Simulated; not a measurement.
# Ta2N: Si on a Ta site

What does Si on a Ta site do to the electrons of Ta2N (P-3m1 host)? The defect is relaxed in a supercell and its densities are compared with the perfect crystal's.

Method: DFT PBE, scalar-relativistic, plane waves, PAW.

## (1) The system as given

It takes space group P-3m1 (No. 164, trigonal). The conventional cell has a = 3.113 Å, b = 3.113 Å, c = 4.870 Å, α = 90.00°, β = 90.00°, γ = 120.00°. Ta (site symmetry 3m) has 3 N at 2.18 Å in its first shell of neighbours. N (site symmetry -3m) has 6 Ta at 2.18 Å in its first shell of neighbours.

As a file:

```cif
data_structure
_symmetry_space_group_name_H-M 'P 1'
_symmetry_Int_Tables_number 1
_cell_length_a 9.3386
_cell_length_b 9.3386
_cell_length_c 9.7397
_cell_angle_alpha 90.000
_cell_angle_beta 90.000
_cell_angle_gamma 120.000
_cell_volume 735.59
loop_
_atom_site_label
_atom_site_type_symbol
_atom_site_fract_x
_atom_site_fract_y
_atom_site_fract_z
_atom_site_occupancy
Ta1 Ta 0.22222 0.11111 0.37264 1
Ta2 Ta 0.22222 0.11111 0.87264 1
Ta3 Ta 0.22222 0.44444 0.37264 1
Ta4 Ta 0.22222 0.44444 0.87264 1
Ta5 Ta 0.22222 0.77778 0.37264 1
Ta6 Ta 0.22222 0.77778 0.87264 1
Ta7 Ta 0.55556 0.11111 0.37264 1
Ta8 Ta 0.55556 0.11111 0.87264 1
Ta9 Ta 0.55556 0.44444 0.37264 1
Ta10 Ta 0.55556 0.44444 0.87264 1
Ta11 Ta 0.55556 0.77778 0.37264 1
Ta12 Ta 0.55556 0.77778 0.87264 1
Ta13 Ta 0.88889 0.11111 0.37264 1
Ta14 Ta 0.88889 0.11111 0.87264 1
Ta15 Ta 0.88889 0.44444 0.37264 1
Ta16 Ta 0.88889 0.44444 0.87264 1
Ta17 Ta 0.88889 0.77778 0.37264 1
Ta18 Ta 0.88889 0.77778 0.87264 1
Ta19 Ta 0.11111 0.22222 0.12736 1
Ta20 Ta 0.11111 0.22222 0.62736 1
Ta21 Ta 0.11111 0.55556 0.12736 1
Ta22 Ta 0.11111 0.55556 0.62736 1
Ta23 Ta 0.11111 0.88889 0.12736 1
Ta24 Ta 0.11111 0.88889 0.62736 1
Ta25 Ta 0.44444 0.22222 0.12736 1
Ta26 Ta 0.44444 0.22222 0.62736 1
Ta27 Ta 0.44444 0.55556 0.12736 1
Ta28 Ta 0.44444 0.55556 0.62736 1
Ta29 Ta 0.44444 0.88889 0.12736 1
Ta30 Ta 0.44444 0.88889 0.62736 1
Ta31 Ta 0.77778 0.22222 0.12736 1
Ta32 Ta 0.77778 0.22222 0.62736 1
Ta33 Ta 0.77778 0.55556 0.12736 1
Ta34 Ta 0.77778 0.55556 0.62736 1
Ta35 Ta 0.77778 0.88889 0.12736 1
Ta36 Ta 0.77778 0.88889 0.62736 1
N1 N 0.00000 0.00000 0.00000 1
N2 N 0.00000 0.00000 0.50000 1
N3 N 0.00000 0.33333 0.00000 1
N4 N 0.00000 0.33333 0.50000 1
N5 N 0.00000 0.66667 0.00000 1
N6 N 0.00000 0.66667 0.50000 1
N7 N 0.33333 0.00000 0.00000 1
N8 N 0.33333 0.00000 0.50000 1
N9 N 0.33333 0.33333 0.00000 1
N10 N 0.33333 0.33333 0.50000 1
N11 N 0.33333 0.66667 0.00000 1
N12 N 0.33333 0.66667 0.50000 1
N13 N 0.66667 0.00000 0.00000 1
N14 N 0.66667 0.00000 0.50000 1
N15 N 0.66667 0.33333 0.00000 1
N16 N 0.66667 0.33333 0.50000 1
N17 N 0.66667 0.66667 0.00000 1
N18 N 0.66667 0.66667 0.50000 1
```

The runs take a perfect supercell of 54 atoms; the defect goes to fractional position (0.222, 0.111, 0.373).

## (2) The perfect supercell

input.yaml

```yaml
crystal:
  lattice:
    - [9.338585, 0.0, 0.0]
    - [-4.669292, 8.087451, 0.0]
    - [0.0, 0.0, 9.739682]
  atoms:
    - { symbol: Ta, position: [0.222222, 0.111111, 0.372644] }
    - { symbol: Ta, position: [0.222222, 0.111111, 0.872644] }
    - { symbol: Ta, position: [0.222222, 0.444444, 0.372644] }
    - { symbol: Ta, position: [0.222222, 0.444444, 0.872644] }
    - { symbol: Ta, position: [0.222222, 0.777778, 0.372644] }
    - { symbol: Ta, position: [0.222222, 0.777778, 0.872644] }
    - { symbol: Ta, position: [0.555556, 0.111111, 0.372644] }
    - { symbol: Ta, position: [0.555556, 0.111111, 0.872644] }
    - { symbol: Ta, position: [0.555556, 0.444444, 0.372644] }
    - { symbol: Ta, position: [0.555556, 0.444444, 0.872644] }
    - { symbol: Ta, position: [0.555556, 0.777778, 0.372644] }
    - { symbol: Ta, position: [0.555556, 0.777778, 0.872644] }
    - { symbol: Ta, position: [0.888889, 0.111111, 0.372644] }
    - { symbol: Ta, position: [0.888889, 0.111111, 0.872644] }
    - { symbol: Ta, position: [0.888889, 0.444444, 0.372644] }
    - { symbol: Ta, position: [0.888889, 0.444444, 0.872644] }
    - { symbol: Ta, position: [0.888889, 0.777778, 0.372644] }
    - { symbol: Ta, position: [0.888889, 0.777778, 0.872644] }
    - { symbol: Ta, position: [0.111111, 0.222222, 0.127356] }
    - { symbol: Ta, position: [0.111111, 0.222222, 0.627356] }
    - { symbol: Ta, position: [0.111111, 0.555556, 0.127356] }
    - { symbol: Ta, position: [0.111111, 0.555556, 0.627356] }
    - { symbol: Ta, position: [0.111111, 0.888889, 0.127356] }
    - { symbol: Ta, position: [0.111111, 0.888889, 0.627356] }
    - { symbol: Ta, position: [0.444444, 0.222222, 0.127356] }
    - { symbol: Ta, position: [0.444444, 0.222222, 0.627356] }
    - { symbol: Ta, position: [0.444444, 0.555556, 0.127356] }
    - { symbol: Ta, position: [0.444444, 0.555556, 0.627356] }
    - { symbol: Ta, position: [0.444444, 0.888889, 0.127356] }
    - { symbol: Ta, position: [0.444444, 0.888889, 0.627356] }
    - { symbol: Ta, position: [0.777778, 0.222222, 0.127356] }
    - { symbol: Ta, position: [0.777778, 0.222222, 0.627356] }
    - { symbol: Ta, position: [0.777778, 0.555556, 0.127356] }
    - { symbol: Ta, position: [0.777778, 0.555556, 0.627356] }
    - { symbol: Ta, position: [0.777778, 0.888889, 0.127356] }
    - { symbol: Ta, position: [0.777778, 0.888889, 0.627356] }
    - { symbol: "N", position: [0.0, 0.0, 0.0] }
    - { symbol: "N", position: [0.0, 0.0, 0.5] }
    - { symbol: "N", position: [0.0, 0.333333, 0.0] }
    - { symbol: "N", position: [0.0, 0.333333, 0.5] }
    - { symbol: "N", position: [0.0, 0.666667, 0.0] }
    - { symbol: "N", position: [0.0, 0.666667, 0.5] }
    - { symbol: "N", position: [0.333333, 0.0, 0.0] }
    - { symbol: "N", position: [0.333333, 0.0, 0.5] }
    - { symbol: "N", position: [0.333333, 0.333333, 0.0] }
    - { symbol: "N", position: [0.333333, 0.333333, 0.5] }
    - { symbol: "N", position: [0.333333, 0.666667, 0.0] }
    - { symbol: "N", position: [0.333333, 0.666667, 0.5] }
    - { symbol: "N", position: [0.666667, 0.0, 0.0] }
    - { symbol: "N", position: [0.666667, 0.0, 0.5] }
    - { symbol: "N", position: [0.666667, 0.333333, 0.0] }
    - { symbol: "N", position: [0.666667, 0.333333, 0.5] }
    - { symbol: "N", position: [0.666667, 0.666667, 0.0] }
    - { symbol: "N", position: [0.666667, 0.666667, 0.5] }
basis:
  ecutwfc: 420
  fft_grid_basis: typed
kpoints:
  mp_grid: { grid: [3, 3, 1] }
hamiltonian:
  xc: pbe
  pseudopotentials: { kind: paw }
scf:
  occupations: { method: gaussian, width: 0.05 }
output:
  forces: true
  stress: false
  eigenvalues: true
  bader: false
  write_density: true
  volumetric_format: npy
```

Run with:

```console
dft run input.yaml --threads 8 --pin off --max-ram 16384MiB --backend cpu --events-out ev --progress --plain --runs-dir out
```

Log, shortened:

```text
Warning: the atoms were moved onto the symmetric positions of the space group found under crystal.symmetry.tolerance 1.0e-5 (fractional; no operation is sought that the atoms, as they stand in a round, miss by more than twice it, and no atom is moved by as much as it), and the run uses [...]
Warning: RAYON_NUM_THREADS=8 ignored (pool sized by the plan → 8); use --threads N
[...]
Pseudopotentials: kind: paw
Pseudopotential: Ta, paw, valence charge 13, recommended cutoff 420 eV (normal), Ta.paw
Pseudopotential: N, paw, valence charge 5, recommended cutoff 420 eV (normal), N.paw
Functional definition: PBE
[...]
Crystal: 54 atoms, lattice volume = 735.593 Å³
Basis set: ecut = 420 eV, 14385 PW (Γ), exchange–correlation on 128×128×144 points (8 copies of the dense FFT grid, shifted against one another)
[...]
SCF iter   7: F=-364517.021978 eV  HF=-364517.021978 eV  |F-HF|=2.27e-9  |Δ(HF+E_count)|=   2.01e-8  Δρ=9.22e-7  dr2=6.47e-9  ethr=1.79e-11  ⟨swp⟩=11.0  Hψ=4229  notcnv=0
[...]
SCF converged after 7 iterations
Free energy (F): -364517.021978 eV
[...]
E sigma→0 (E₀):  -364516.999262 eV
Entropy (-TS):   -0.045433 eV (-0.841 meV/atom)
Fermi energy:    19.531838 eV
[...]
--- Forces (eV/Å), atoms counted from 1 ---
  atom   1  Ta     0.00000000     0.00000000    -0.10184038
  atom   2  Ta    -0.00000000     0.00000000    -0.10184038
  atom   3  Ta     0.00000000     0.00000000    -0.10184038
  atom   4  Ta     0.00000000     0.00000000    -0.10184038
  atom   5  Ta     0.00000000     0.00000000    -0.10184038
  atom   6  Ta     0.00000000     0.00000000    -0.10184038
  atom   7  Ta     0.00000000     0.00000000    -0.10184038
  atom   8  Ta     0.00000000     0.00000000    -0.10184038
[...]
--- Band table (eV) ---
[...]
```

It took 7.9 s on 8 threads of Arm Neoverse V2, shared host; peak memory 3.4 GiB.

## (3) Relaxing the defect cell

Atoms within 3.2 Å of the site are nudged at random by about 0.03 Å, and the nearest get small starting moments, so that symmetry and spin can break.

input.yaml

```yaml
crystal:
  lattice:
    - [9.338585, 0.0, 0.0]
    - [-4.669292, 8.087451, 0.0]
    - [0.0, 0.0, 9.739682]
  atoms:
    - { symbol: Si, position: [0.2256564901, 0.1179170942, 0.3685487497], spin: 0.5 }
    - { symbol: Ta, position: [0.222222, 0.111111, 0.872644] }
    - { symbol: Ta, position: [0.2242148349, 0.4415566375, 0.3712924689] }
    - { symbol: Ta, position: [0.222222, 0.444444, 0.872644] }
    - { symbol: Ta, position: [0.2223098724, 0.777473957, 0.3779835338] }
    - { symbol: Ta, position: [0.222222, 0.777778, 0.872644] }
    - { symbol: Ta, position: [0.5570590427, 0.1120630987, 0.3696199418] }
    - { symbol: Ta, position: [0.555556, 0.111111, 0.872644] }
    - { symbol: Ta, position: [0.5514922949, 0.4428590076, 0.3753107987] }
    - { symbol: Ta, position: [0.555556, 0.444444, 0.872644] }
    - { symbol: Ta, position: [0.555556, 0.777778, 0.372644] }
    - { symbol: Ta, position: [0.555556, 0.777778, 0.872644] }
    - { symbol: Ta, position: [0.8912185115, 0.1156056435, 0.3753674636] }
    - { symbol: Ta, position: [0.888889, 0.111111, 0.872644] }
    - { symbol: Ta, position: [0.888889, 0.444444, 0.372644] }
    - { symbol: Ta, position: [0.888889, 0.444444, 0.872644] }
    - { symbol: Ta, position: [0.8894417388, 0.7777688868, 0.3763181426] }
    - { symbol: Ta, position: [0.888889, 0.777778, 0.872644] }
    - { symbol: Ta, position: [0.1092089585, 0.223531564, 0.1217830777] }
    - { symbol: Ta, position: [0.1128753905, 0.2255894844, 0.6293946082] }
    - { symbol: Ta, position: [0.111111, 0.555556, 0.127356] }
    - { symbol: Ta, position: [0.111111, 0.555556, 0.627356] }
    - { symbol: Ta, position: [0.109214369, 0.8860923689, 0.1277180622] }
    - { symbol: Ta, position: [0.1173269727, 0.8900560251, 0.6298169059] }
    - { symbol: Ta, position: [0.4372735554, 0.2220867575, 0.1267923267] }
    - { symbol: Ta, position: [0.4466218374, 0.2278725117, 0.6287581404] }
    - { symbol: Ta, position: [0.444444, 0.555556, 0.127356] }
    - { symbol: Ta, position: [0.444444, 0.555556, 0.627356] }
    - { symbol: Ta, position: [0.444444, 0.888889, 0.127356] }
    - { symbol: Ta, position: [0.444444, 0.888889, 0.627356] }
    - { symbol: Ta, position: [0.777778, 0.222222, 0.127356] }
    - { symbol: Ta, position: [0.777778, 0.222222, 0.627356] }
    - { symbol: Ta, position: [0.777778, 0.555556, 0.127356] }
    - { symbol: Ta, position: [0.777778, 0.555556, 0.627356] }
    - { symbol: Ta, position: [0.777778, 0.888889, 0.127356] }
    - { symbol: Ta, position: [0.777778, 0.888889, 0.627356] }
    - { symbol: "N", position: [0.0, 0.0, 0.0] }
    - { symbol: "N", position: [0.0008646615, 0.0033151019, 0.498496838], spin: 0.5 }
    - { symbol: "N", position: [0.0, 0.333333, 0.0] }
    - { symbol: "N", position: [0.0, 0.333333, 0.5] }
    - { symbol: "N", position: [0.0, 0.666667, 0.0] }
    - { symbol: "N", position: [0.0, 0.666667, 0.5] }
    - { symbol: "N", position: [0.333333, 0.0, 0.0] }
    - { symbol: "N", position: [0.3359424045, -0.0039943176, 0.4984260925], spin: 0.5 }
    - { symbol: "N", position: [0.333333, 0.333333, 0.0] }
    - { symbol: "N", position: [0.3343589514, 0.3307967704, 0.4993444136], spin: 0.5 }
    - { symbol: "N", position: [0.333333, 0.666667, 0.0] }
    - { symbol: "N", position: [0.333333, 0.666667, 0.5] }
    - { symbol: "N", position: [0.666667, 0.0, 0.0] }
    - { symbol: "N", position: [0.666667, 0.0, 0.5] }
    - { symbol: "N", position: [0.666667, 0.333333, 0.0] }
    - { symbol: "N", position: [0.666667, 0.333333, 0.5] }
    - { symbol: "N", position: [0.666667, 0.666667, 0.0] }
    - { symbol: "N", position: [0.666667, 0.666667, 0.5] }
magnetization:
  spin_polarized: true
basis:
  ecutwfc: 420
  fft_grid_basis: typed
kpoints:
  mp_grid: { grid: [3, 3, 1] }
hamiltonian:
  xc: pbe
  pseudopotentials: { kind: paw }
scf:
  occupations: { method: gaussian, width: 0.05 }
output:
  forces: true
  stress: false
  eigenvalues: false
  bader: false
  write_density: false
  volumetric_format: npy
  populations: true
relax:
  adjacent_minimum: "off"
  max_steps: 30
  f_tol: 0.05
```

Run with:

```console
dft run input.yaml --threads 8 --pin off --max-ram 16384MiB --backend cpu --events-out ev --progress --plain --runs-dir out
```

Log:

```text
settings of this run that can trade accuracy for cost: output.eigenvalues: false. Do not mix this run's numbers with those of runs without the same settings; the input reference describes each key
Warning: RAYON_NUM_THREADS=8 ignored (pool sized by the plan → 8); use --threads N
Engine: dft, aarch64-unknown-linux-gnu
Pseudopotentials: kind: paw
Pseudopotential: Si, paw, valence charge 4, recommended cutoff 420 eV (normal), Si.paw
Pseudopotential: Ta, paw, valence charge 13, recommended cutoff 420 eV (normal), Ta.paw
Pseudopotential: N, paw, valence charge 5, recommended cutoff 420 eV (normal), N.paw
Functional definition: PBE
  parameter kappa = 0.804
  parameter beta = 0.06672455060314922
  exchange = pbe_x(kappa = kappa, mu = beta*pi^2/3)
  correlation = pbe_c(beta = beta)
Crystal: 54 atoms, lattice volume = 735.593 Å³
Basis set: ecut = 420 eV, 14385 PW (Γ), exchange–correlation on 128×128×144 points (8 copies of the dense FFT grid, shifted against one another)
Bands: 331, of which v1, the nominal top of the filled ones, is band 275 counted from 1 (274 counted from 0)
Symmetry: 1 space group operations
Space group: P1 (ITA 1), of the structure as read, at distance tolerance 9.0e-5 Å
Magnetic group: BNS 1.1 (UNI 1), of the structure as read, at distance tolerance 9.0e-5 Å
k-points: 5 of 9 (time reversal used)
Non-local potential: Si, projectors of the file, l = 0: 2, l = 1: 2, l = 2: 2
Non-local potential: Ta, projectors of the file, l = 0: 3, l = 1: 2, l = 2: 2, l = 3: 1
Non-local potential: N, projectors of the file, l = 0: 2, l = 1: 2, l = 2: 1
PAW form: soft (Blöchl's): semilocal exchange-correlation on the pseudo side does not see the compensation charge
PAW one-centre angular grid: Si, 110 points (default); XC on 64 Gauss nodes
PAW one-centre angular grid: Ta, 590 points (default); XC on 64 Gauss nodes
PAW one-centre angular grid: N, 110 points (default); XC on 64 Gauss nodes
Initial density: superposition of atomic densities (chi_scale 0.1, normalization cell, long waves kept (reshape's long-wave potential 0.17 eV rms))
Starting moments: Σ|m| = 2 μB on 4 of 54 sites
Initial wavefunctions: pseudopotential atomic-orbital guess
Functional: x = pbe(κ = 0.804, μ = 0.2195149727645171), c = pbe(β = 0.06672455060314922)
SCF iter   1: F=—  HF=-355229.919315 eV  |F-HF|=—  |Δ(HF+E_count)|=         —  Δρ=3.33e-2 (↑3.33e-2 ↓2.81e-2)  dr2=9.64e1  dr2_m=2.46e-1  M=0.288 μB ∫|m|=0.578 μB  β_m=0.30  ethr=3.10e-3  ⟨swp⟩=5.1  Hψ=12203  notcnv=0  defer=68
Mixer restart at iter 1: flushing history
preconditioner: auto → Kerker (q_TF=auto, 2.598 Å⁻¹)  [metal: Δε(μ)=0.010 eV  Ē_g=7.569 eV  σ=0.050 eV  W_gap=0.11  n_scr=212 (ndim 8)  ℏωp=22.5 eV  f_vac=0.000  D(μ)=28.67/eV (n_scr^D=212)]
spin=Collinear: Kerker preconditioning applied to the charge; magnetization (m = ρ↑ − ρ↓) channel mixes plain (no charge-response kernel on spin).
SCF iter   2: F=—  HF=-355222.717287 eV  |F-HF|=—  |Δ(HF+E_count)|=    7.20e0  Δρ=2.39e-2 (↑2.39e-2 ↓2.10e-2)  dr2=5.49e1  dr2_m=1.51e-1  M=0.209 μB ∫|m|=0.446 μB  β_m=0.65  ethr=3.10e-3  ⟨swp⟩=2.0  Hψ=4603  notcnv=0  defer=472
SCF iter   3: F=—  HF=-355217.832649 eV  |F-HF|=—  |Δ(HF+E_count)|=    4.88e0  Δρ=5.47e-3 (↑5.25e-3 ↓5.47e-3)  dr2=2.72e0  dr2_m=2.29e-3  M=0.007 μB ∫|m|=0.104 μB  β_m=0.70  ethr=3.10e-3  ⟨swp⟩=3.8  Hψ=5100  notcnv=0  defer=472
SCF iter   4: F=—  HF=-355217.318194 eV  |F-HF|=—  |Δ(HF+E_count)|=   5.14e-1  Δρ=2.41e-3 (↑2.41e-3 ↓2.37e-3)  dr2=1.64e-1  dr2_m=1.57e-4  M=-0.004 μB ∫|m|=0.033 μB  β_m=0.73  ethr=4.96e-4  ⟨swp⟩=3.0  Hψ=5131  notcnv=0  defer=492
SCF iter   5: F=—  HF=-355217.356810 eV  |F-HF|=—  |Δ(HF+E_count)|=         —  Δρ=7.59e-4 (↑7.56e-4 ↓7.59e-4)  dr2=3.60e-2  dr2_m=2.58e-5  M=-0.002 μB ∫|m|=0.014 μB  β_m=0.73  ethr=2.98e-5  ⟨swp⟩=2.0  Hψ=4669  notcnv=0  defer=492
SCF iter   6: F=—  HF=-355217.358917 eV  |F-HF|=—  |Δ(HF+E_count)|=   2.11e-3  Δρ=3.06e-4 (↑3.04e-4 ↓3.06e-4)  dr2=4.97e-3  dr2_m=3.58e-6  M=-0.001 μB ∫|m|=0.006 μB  β_m=0.86  ethr=6.55e-6  ⟨swp⟩=2.0  Hψ=4472  notcnv=0  defer=492
[... 126 lines left out ...]
    - { symbol: Ta, position: [0.4490972432011524, 0.5647572645822058, 0.6286724579203927] }
    - { symbol: Ta, position: [0.44431951808691655, 0.8894551859667713, 0.1292818707926712] }
    - { symbol: Ta, position: [0.44735170770126015, 0.8893957111823743, 0.6320059222006933] }
    - { symbol: Ta, position: [0.7782482195396911, 0.2229999661036803, 0.1293753490583467] }
    - { symbol: Ta, position: [0.7778918377360254, 0.22236014576356522, 0.6287406525173773] }
    - { symbol: Ta, position: [0.7777730804876881, 0.5565096990761712, 0.1302845609314852] }
    - { symbol: Ta, position: [0.7755079460437542, 0.5545263819810692, 0.6282082035819245] }
    - { symbol: Ta, position: [0.7786009093316426, 0.8894597270929634, 0.12928900619427683] }
    - { symbol: Ta, position: [0.7754148661250819, 0.8893773344735977, 0.6320160885757035] }
    - { symbol: N, position: [0.0010434111802748725, -0.000586998684143103, 0.00019921984018271904] }
    - { symbol: N, position: [-0.005961317593780616, -0.002588310457025729, 0.5061960210705402] }
    - { symbol: N, position: [-0.0006405840641691696, 0.3356960500243785, -0.00031716239715301567] }
    - { symbol: N, position: [0.0005489446280518562, 0.33294716520928086, 0.5006263752935454] }
    - { symbol: N, position: [0.0016780233901252939, 0.6698798157767273, 0.0023957989858382363] }
    - { symbol: N, position: [-0.000247909123399892, 0.6660855565929846, 0.5026157875876193] }
    - { symbol: N, position: [0.3318461005194306, -0.0005735840683781426, 0.00020920770033853474] }
    - { symbol: N, position: [0.33679662670069493, -0.0025205496976472763, 0.5061816289137258] }
    - { symbol: N, position: [0.335173256119344, 0.3368886964938419, -0.0015046178024862734] }
    - { symbol: N, position: [0.3071189377300465, 0.28085693311177756, 0.4753588820233223] }
    - { symbol: N, position: [0.331064005558875, 0.6654183863061718, 0.0017030034276299614] }
    - { symbol: N, position: [0.3350538080236115, 0.6700320047691334, 0.5014343363187586] }
    - { symbol: N, position: [0.6664138256829089, -0.000616933709213879, 0.0011544567281900017] }
    - { symbol: N, position: [0.6670949356039795, 0.0007795972587666052, 0.5007926972273318] }
    - { symbol: N, position: [0.6698237445412734, 0.3356816544111255, -0.00032716952827791445] }
    - { symbol: N, position: [0.6658226544016025, 0.33292392455756986, 0.5006114681088547] }
    - { symbol: N, position: [0.6678398743971152, 0.6654278863896994, 0.0017113539693420718] }
    - { symbol: N, position: [0.6684145283538963, 0.6700391423035044, 0.5014348961790093] }
--- Löwdin populations: 54 sites ---
  site symbol       q [e]    m [muB]
     0     Si      3.8086     0.0000
     1     Ta     12.5707    -0.0000
     2     Ta     12.5476    -0.0000
     3     Ta     12.5525     0.0000
     4     Ta     12.5098    -0.0000
     5     Ta     12.5528     0.0000
     6     Ta     12.5026     0.0000
     7     Ta     12.5589     0.0000
     8     Ta     12.5477    -0.0000
     9     Ta     12.5526     0.0000
    10     Ta     12.5483     0.0000
    11     Ta     12.5494    -0.0000
    12     Ta     12.5026     0.0000
    13     Ta     12.5589    -0.0000
    14     Ta     12.5546    -0.0000
    15     Ta     12.5509     0.0000
    16     Ta     12.5096    -0.0000
    17     Ta     12.5528     0.0000
    18     Ta     12.5789    -0.0000
    19     Ta     12.5013     0.0000
    20     Ta     12.5516     0.0000
    21     Ta     12.5600    -0.0000
    22     Ta     12.5476    -0.0000
    23     Ta     12.4953     0.0000
    24     Ta     12.5788    -0.0000
    25     Ta     12.5013     0.0000
    26     Ta     12.5454     0.0000
    27     Ta     12.6574     0.0000
    28     Ta     12.5638     0.0000
    29     Ta     12.5430    -0.0000
    30     Ta     12.5701    -0.0000
    31     Ta     12.5572     0.0000
    32     Ta     12.5515     0.0000
    33     Ta     12.5600    -0.0000
    34     Ta     12.5638     0.0000
    35     Ta     12.5430    -0.0000
    36      N      5.6683    -0.0000
    37      N      5.6937    -0.0000
    38      N      5.6660     0.0000
    39      N      5.6773    -0.0000
    40      N      5.6794    -0.0000
    41      N      5.6736     0.0000
    42      N      5.6683    -0.0000
    43      N      5.6938    -0.0000
    44      N      5.6692     0.0000
    45      N      5.7363    -0.0000
    46      N      5.6822    -0.0000
    47      N      5.6648    -0.0000
    48      N      5.6762    -0.0000
    49      N      5.6706    -0.0000
    50      N      5.6659     0.0000
    51      N      5.6773    -0.0000
    52      N      5.6822    -0.0000
    53      N      5.6647    -0.0000
  spilling = 0.006902 (of n_electrons = 549.000000)
settings of this run that can trade accuracy for cost: output.eigenvalues: false. Do not mix this run's numbers with those of runs without the same settings; the input reference describes each key
```

Run time: 12 min. Hardware: 8 threads of Arm Neoverse V2, shared host; peak memory 8.2 GiB.

| step | energy from step 1 (eV) | largest force component (eV/Å) |
| --- | --- | --- |
| 1 | 0.000 | 2.266 |
| 2 | -0.670 | 1.213 |
| 3 | -0.888 | 0.406 |
| 4 | -1.016 | 0.327 |
| 5 | -1.082 | 0.350 |
| 6 | -1.090 | 0.319 |
| 7 | -1.114 | 0.119 |
| 8 | -1.119 | 0.100 |
| 9 | -1.125 | 0.143 |
| 10 | -1.128 | 0.052 |
| 11 | -1.129 | 0.035 |

(Part 1 of 3 ends here.)
